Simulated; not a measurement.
# ScN₃H₆: a spread of methods and bases

Aim: run ScN₃H₆ under a spread of inputs, and see what each costs and gives.

Method: the settings change from run to run; program: unnamed code, Gaussian basis.

## (1) The geometry

The structure was relaxed beforehand with PBE0-D4 in a triple-zeta def2 set.

SMILES `[NH2][Sc]([NH2])[NH2]`, 10 atoms, charge 0, spin multiplicity 1.

Atoms are counted from 1 here; the program's logs count them from 0.

Bond lengths: N1–Sc2 1.994 Å, N1–H5 1.013 Å, N1–H6 1.013 Å, Sc2–N3 1.994 Å, Sc2–N4 1.995 Å, N3–H7 1.013 Å, N3–H8 1.013 Å, N4–H9 1.013 Å, N4–H10 1.013 Å. Angles: Sc2–N1–H5 126.6°, Sc2–N1–H6 126.5°, H5–N1–H6 106.9°, N1–Sc2–N3 120.0°, N1–Sc2–N4 120.0°, N3–Sc2–N4 120.0°, Sc2–N3–H7 126.6°, Sc2–N3–H8 126.5°, H7–N3–H8 106.8°, Sc2–N4–H9 126.5°, Sc2–N4–H10 126.6°, H9–N4–H10 106.9°.

## (2) MP2/cc-pVTZ

Set apart from the defaults: relativity set to scalar.

in.yaml

```yaml
crystal:
  periodic: [false, false, false]
  atoms:
    - {symbol: N, position_ang: [-1.535527, 0.584686, -1.129654]}
    - {symbol: Sc, position_ang: [0.003139, -0.000701, -0.003688]}
    - {symbol: N, position_ang: [0.294252, -1.940687, 0.356089]}
    - {symbol: N, position_ang: [1.244142, 1.355376, 0.770321]}
    - {symbol: H, position_ang: [-2.225807, -0.013261, -1.566909]}
    - {symbol: H, position_ang: [-1.778094, 1.537863, -1.370305]}
    - {symbol: H, position_ang: [1.035099, -2.347057, 0.914017]}
    - {symbol: H, position_ang: [-0.273668, -2.708096, 0.018660]}
    - {symbol: H, position_ang: [1.186708, 2.359795, 0.655840]}
    - {symbol: H, position_ang: [2.049756, 1.172092, 1.355641]}
basis:
  gaussian: {orbitals: cc-pVTZ}
hamiltonian: {xc: {name: HF}, pseudopotentials: {relativity: scalar}}
correlation: {method: mp2}
```

Run with:

```bash
dft run in.yaml --threads 4 --pin off --events-out ev --progress --plain --max-ram 10444MiB
```

Output:

```text
Functional definition: HF
  name "HF"
  cite "Fock, Z. Phys. 61, 126 (1930) doi:10.1007/BF01340294"
  parent pbe
  exchange = exact_x
  correlation = 0
1480 factors; integrals over basis functions are off by at most 9.4e-4 eV
mean field evaluation 1: about -25295.7978 eV, gradient 6.7e1 eV
mean field evaluation 2: about -25295.8192 eV, gradient 6.7e1 eV
mean field evaluation 4: about -25304.6349 eV, gradient 3.3e0 eV
mean field evaluation 8: about -25304.6985 eV, gradient 3.2e-1 eV
mean field -25304.69898808 eV, -929.9305356710 hartree, gradient 1.5e-6 eV, S^2 0.000000; 0 other end points of the search recorded, 0 dependent functions left out
8 core orbitals not correlated: weight in the atoms' cores, before any rotation towards them, 1.000 or more for the frozen orbitals, at most 0.000 for the correlated occupied ones
reference -25304.69898808 eV, -929.9305356710 hartree; 16, 16 occupied and 218, 218 virtual orbitals, 1480 factors
second order -26.51883692 eV of doubles, -0.00000000 eV of singles
Total energy: -25331.21782500 eV, -930.9050849528 hartree
Relativity: scalar
```

Run time: 2.8 s. Hardware: 4 threads of Arm Neoverse V2, shared host; peak memory 0.59 GiB.

## (3) wPBEh/def2-TZVPP

Options: charge -1, multiplicity 2, atoms shaken by 0.03 Å, high accuracy, the search for lower states set to light.

in.yaml

```yaml
crystal:
  periodic: [false, false, false]
  atoms:
    - {symbol: N, position_ang: [-1.535312, 0.620273, -1.138046]}
    - {symbol: Sc, position_ang: [-0.026102, 0.022366, 0.012891]}
    - {symbol: N, position_ang: [0.294518, -1.995427, 0.340380]}
    - {symbol: N, position_ang: [1.311759, 1.337288, 0.764446]}
    - {symbol: H, position_ang: [-2.254870, -0.070055, -1.520484]}
    - {symbol: H, position_ang: [-1.781278, 1.543252, -1.379240]}
    - {symbol: H, position_ang: [0.989886, -2.365301, 0.908779]}
    - {symbol: H, position_ang: [-0.302138, -2.676037, 0.078642]}
    - {symbol: H, position_ang: [1.166920, 2.360422, 0.642787]}
    - {symbol: H, position_ang: [2.087669, 1.165346, 1.361664]}
basis:
  gaussian: {orbitals: def2-TZVPP}
total_charge: -1
magnetization: {spin_polarized: true, initial_magnetization: 1}
hamiltonian: {xc: {name: wPBEh}}
accuracy: high
scf: {lower_state_search: light}
output: {forces: true}
```

Same command.

Output:

```text
Functional definition: wPBEh
  name "wPBEh"
  cite "Heyd, Scuseria & Ernzerhof, J. Chem. Phys. 118, 8207 (2003) doi:10.1063/1.1564060"
  cite "Krukau, Vydrov, Izmaylov & Scuseria, J. Chem. Phys. 125, 224106 (2006) doi:10.1063/1.2404663"
  cite "Heyd & Scuseria, J. Chem. Phys. 120, 7274 (2004) doi:10.1063/1.1668634"
  cite "Ernzerhof & Perdew, J. Chem. Phys. 109, 3313 (1998) doi:10.1063/1.476928"
  cite "Perdew, Burke & Ernzerhof, Phys. Rev. Lett. 77, 3865 (1996) doi:10.1103/PhysRevLett.77.3865"
  parent pbe
  parameter a = 0.25
  parameter omega = 0.11/bohr
  exchange = wpbe_x - a*pbe_x_sr(omega) + a*exact_x_sr(omega)
  correlation = pbe_c
4275 factors; integrals over basis functions are off by at most 2.7e-8 eV
137 factors; integrals over basis functions are off by at most 1.2e-9 eV
mean field evaluation 1: about -25249.2895 eV, gradient 5.9e1 eV
mean field evaluation 2: about -25207.5009 eV, gradient 1.0e2 eV
mean field evaluation 4: about -25262.0710 eV, gradient 1.2e1 eV
mean field evaluation 8: about -25262.8903 eV, gradient 1.6e-1 eV
mean field evaluation 16: about -25262.8904 eV, gradient 4.5e-4 eV
mean field -25262.89042442 eV, -928.3940992952 hartree, gradient 7.0e-8 eV, S^2 0.753168; 0 other end points of the search recorded, 0 dependent functions left out
the calculation of the forces begins
reference -25262.89043038 eV, -928.3940995142 hartree; 25, 24 occupied and 216, 217 virtual orbitals, 4275 factors
Total energy: -25262.89043038 eV, -928.3940995142 hartree
Atom 0 at    -1.535312     0.620273    -1.138046 Å, force    -1.389174    -2.291921    -0.720896 eV/Å
Atom 1 at    -0.026102     0.022366     0.012891 Å, force     0.500315    -0.791311     0.486995 eV/Å
Atom 2 at     0.294518    -1.995427     0.340380 Å, force     0.882603     3.806277    -0.177739 eV/Å
Atom 3 at     1.311759     1.337288     0.764446 Å, force    -0.767875     1.312983    -0.642646 eV/Å
Atom 4 at    -2.254870    -0.070055    -1.520484 Å, force     1.270750     1.557879     0.637538 eV/Å
Atom 5 at    -1.781278     1.543252    -1.379240 Å, force    -0.576635     1.049949    -0.470764 eV/Å
Atom 6 at     0.989886    -2.365301     0.908779 Å, force     1.397636    -0.824198     1.141335 eV/Å
Atom 7 at    -0.302138    -2.676037     0.078642 Å, force    -2.350356    -2.860566    -1.023280 eV/Å
Atom 8 at     1.166920     2.360422     0.642787 Å, force     0.395517    -1.082434     0.297459 eV/Å
Atom 9 at     2.087669     1.165346     1.361664 Å, force     0.637219     0.123342     0.471998 eV/Å
Dipole moment:     0.002501     0.020706    -0.049691 e Å
```

Wall time 27 s (4 threads of Arm Neoverse V2, shared host); peak memory 2 GiB.

Largest force 3.911 eV/Å, ⟨S²⟩ 0.753.

## (4) SPW92/def2-SVP

Options: charge +1, multiplicity 2.

in.yaml

```yaml
crystal:
  periodic: [false, false, false]
  atoms:
    - {symbol: N, position_ang: [-1.535527, 0.584686, -1.129654]}
    - {symbol: Sc, position_ang: [0.003139, -0.000701, -0.003688]}
    - {symbol: N, position_ang: [0.294252, -1.940687, 0.356089]}
    - {symbol: N, position_ang: [1.244142, 1.355376, 0.770321]}
    - {symbol: H, position_ang: [-2.225807, -0.013261, -1.566909]}
    - {symbol: H, position_ang: [-1.778094, 1.537863, -1.370305]}
    - {symbol: H, position_ang: [1.035099, -2.347057, 0.914017]}
    - {symbol: H, position_ang: [-0.273668, -2.708096, 0.018660]}
    - {symbol: H, position_ang: [1.186708, 2.359795, 0.655840]}
    - {symbol: H, position_ang: [2.049756, 1.172092, 1.355641]}
basis:
  gaussian: {orbitals: def2-SVP}
total_charge: 1
magnetization: {spin_polarized: true, initial_magnetization: 1}
hamiltonian: {xc: {name: SPW92}}
```

The command is unchanged.

Output:

```text
Functional definition: SPW92
  name "SPW92"
  cite "Dirac, Proc. Camb. Phil. Soc. 26, 376 (1930) doi:10.1017/S0305004100016108"
  cite "Slater, Phys. Rev. 81, 385 (1951) doi:10.1103/PhysRev.81.385"
  cite "Perdew & Wang, Phys. Rev. B 45, 13244 (1992) doi:10.1103/PhysRevB.45.13244"
  exchange = slater_x
  correlation = pw_c
1246 factors; their error is unknown
mean field evaluation 1: about -25133.5714 eV, gradient 8.9e1 eV
mean field evaluation 2: about -24764.5697 eV, gradient 2.7e2 eV
mean field evaluation 4: about -25145.0170 eV, gradient 6.5e1 eV
mean field evaluation 8: about -25165.3595 eV, gradient 1.1e1 eV
mean field evaluation 16: about -25166.2677 eV, gradient 1.7e-1 eV
mean field evaluation 32: about -25165.7517 eV, gradient 5.9e0 eV
mean field -25166.22465474 eV, -924.8416977819 hartree, gradient 2.2e-5 eV, S^2 0.756691; 2 other end points of the search recorded, 0 dependent functions left out
reference -25166.22473415 eV, -924.8417007003 hartree; 24, 23 occupied and 79, 80 virtual orbitals, 1246 factors
Total energy: -25166.22473415 eV, -924.8417007003 hartree
```

Wall time 2 s (4 threads of Arm Neoverse V2, shared host).

⟨S²⟩ 0.757.

## (5) BHLYP/cc-pVDZ

This run has coordinates scaled by 1.12, D3(BJ) dispersion.

in.yaml

```yaml
crystal:
  periodic: [false, false, false]
  atoms:
    - {symbol: N, position_ang: [-1.719790, 0.654848, -1.265213]}
    - {symbol: Sc, position_ang: [0.003516, -0.000785, -0.004131]}
    - {symbol: N, position_ang: [0.329562, -2.173569, 0.398820]}
    - {symbol: N, position_ang: [1.393439, 1.518022, 0.862759]}
    - {symbol: H, position_ang: [-2.492904, -0.014853, -1.754938]}
    - {symbol: H, position_ang: [-1.991465, 1.722406, -1.534741]}
    - {symbol: H, position_ang: [1.159311, -2.628703, 1.023698]}
    - {symbol: H, position_ang: [-0.306508, -3.033067, 0.020899]}
    - {symbol: H, position_ang: [1.329112, 2.642971, 0.734540]}
    - {symbol: H, position_ang: [2.295727, 1.312743, 1.518318]}
basis:
  gaussian: {orbitals: cc-pVDZ}
hamiltonian: {xc: {name: BHLYP}, dispersion: d3bj}
output: {forces: true}
```

Launched as before.

Output:

```text
Functional definition: BHLYP
  name "BHLYP"
  cite "Becke, J. Chem. Phys. 98, 1372 (1993) doi:10.1063/1.464304"
  cite "Becke, Phys. Rev. A 38, 3098 (1988) doi:10.1103/PhysRevA.38.3098"
  cite "Lee, Yang & Parr, Phys. Rev. B 37, 785 (1988) doi:10.1103/PhysRevB.37.785"
  parameter a = 0.5
  exchange = (1 - a)*b88_x + a*exact_x
  correlation = lyp_c
1145 factors; integrals over basis functions are off by at most 1.4e-3 eV
mean field evaluation 1: about -25250.5216 eV, gradient 8.1e1 eV
mean field evaluation 2: about -25114.0984 eV, gradient 2.6e2 eV
mean field evaluation 4: about -25265.0780 eV, gradient 4.8e0 eV
mean field evaluation 8: about -25265.2648 eV, gradient 1.2e-1 eV
mean field evaluation 16: about -25265.2648 eV, gradient 9.3e-5 eV
mean field -25265.26483793 eV, -928.4813573823 hartree, gradient 1.6e-5 eV, S^2 0.000000; 0 other end points of the search recorded, 0 dependent functions left out
the calculation of the forces begins
reference -25265.26506901 eV, -928.4813658745 hartree; 24, 24 occupied and 91, 91 virtual orbitals, 1145 factors
Total energy: -25265.49205967 eV, -928.4897076272 hartree
Atom 0 at    -1.719790     0.654848    -1.265213 Å, force    -0.892119     0.341347    -0.637605 eV/Å
Atom 1 at     0.003516    -0.000785    -0.004131 Å, force    -0.013492     0.003034     0.016683 eV/Å
Atom 2 at     0.329562    -2.173569     0.398820 Å, force     0.157050    -1.118867     0.216343 eV/Å
Atom 3 at     1.393439     1.518022     0.862759 Å, force     0.705462     0.782891     0.453451 eV/Å
Atom 4 at    -2.492904    -0.014853    -1.754938 Å, force     2.606997     2.387071     1.642069 eV/Å
Atom 5 at    -1.991465     1.722406    -1.534741 Å, force     0.848624    -3.703274     0.869586 eV/Å
Atom 6 at     1.159311    -2.628703     1.023698 Å, force    -2.889948     1.466416    -2.166308 eV/Å
Atom 7 at    -0.306508    -3.033067     0.020899 Å, force     2.248852     2.882897     1.349455 eV/Å
Atom 8 at     1.329112     2.642971     0.734540 Å, force     0.308950    -3.852365     0.502177 eV/Å
Atom 9 at     2.295727     1.312743     1.518318 Å, force    -3.080375     0.810851    -2.245851 eV/Å
Dipole moment:     0.000349    -0.000158    -0.000496 e Å
```

Wall time 2.2 s (4 threads of Arm Neoverse V2, shared host).

Largest force 3.898 eV/Å, dipole 0.00 D.

[end of part 1 of 2]
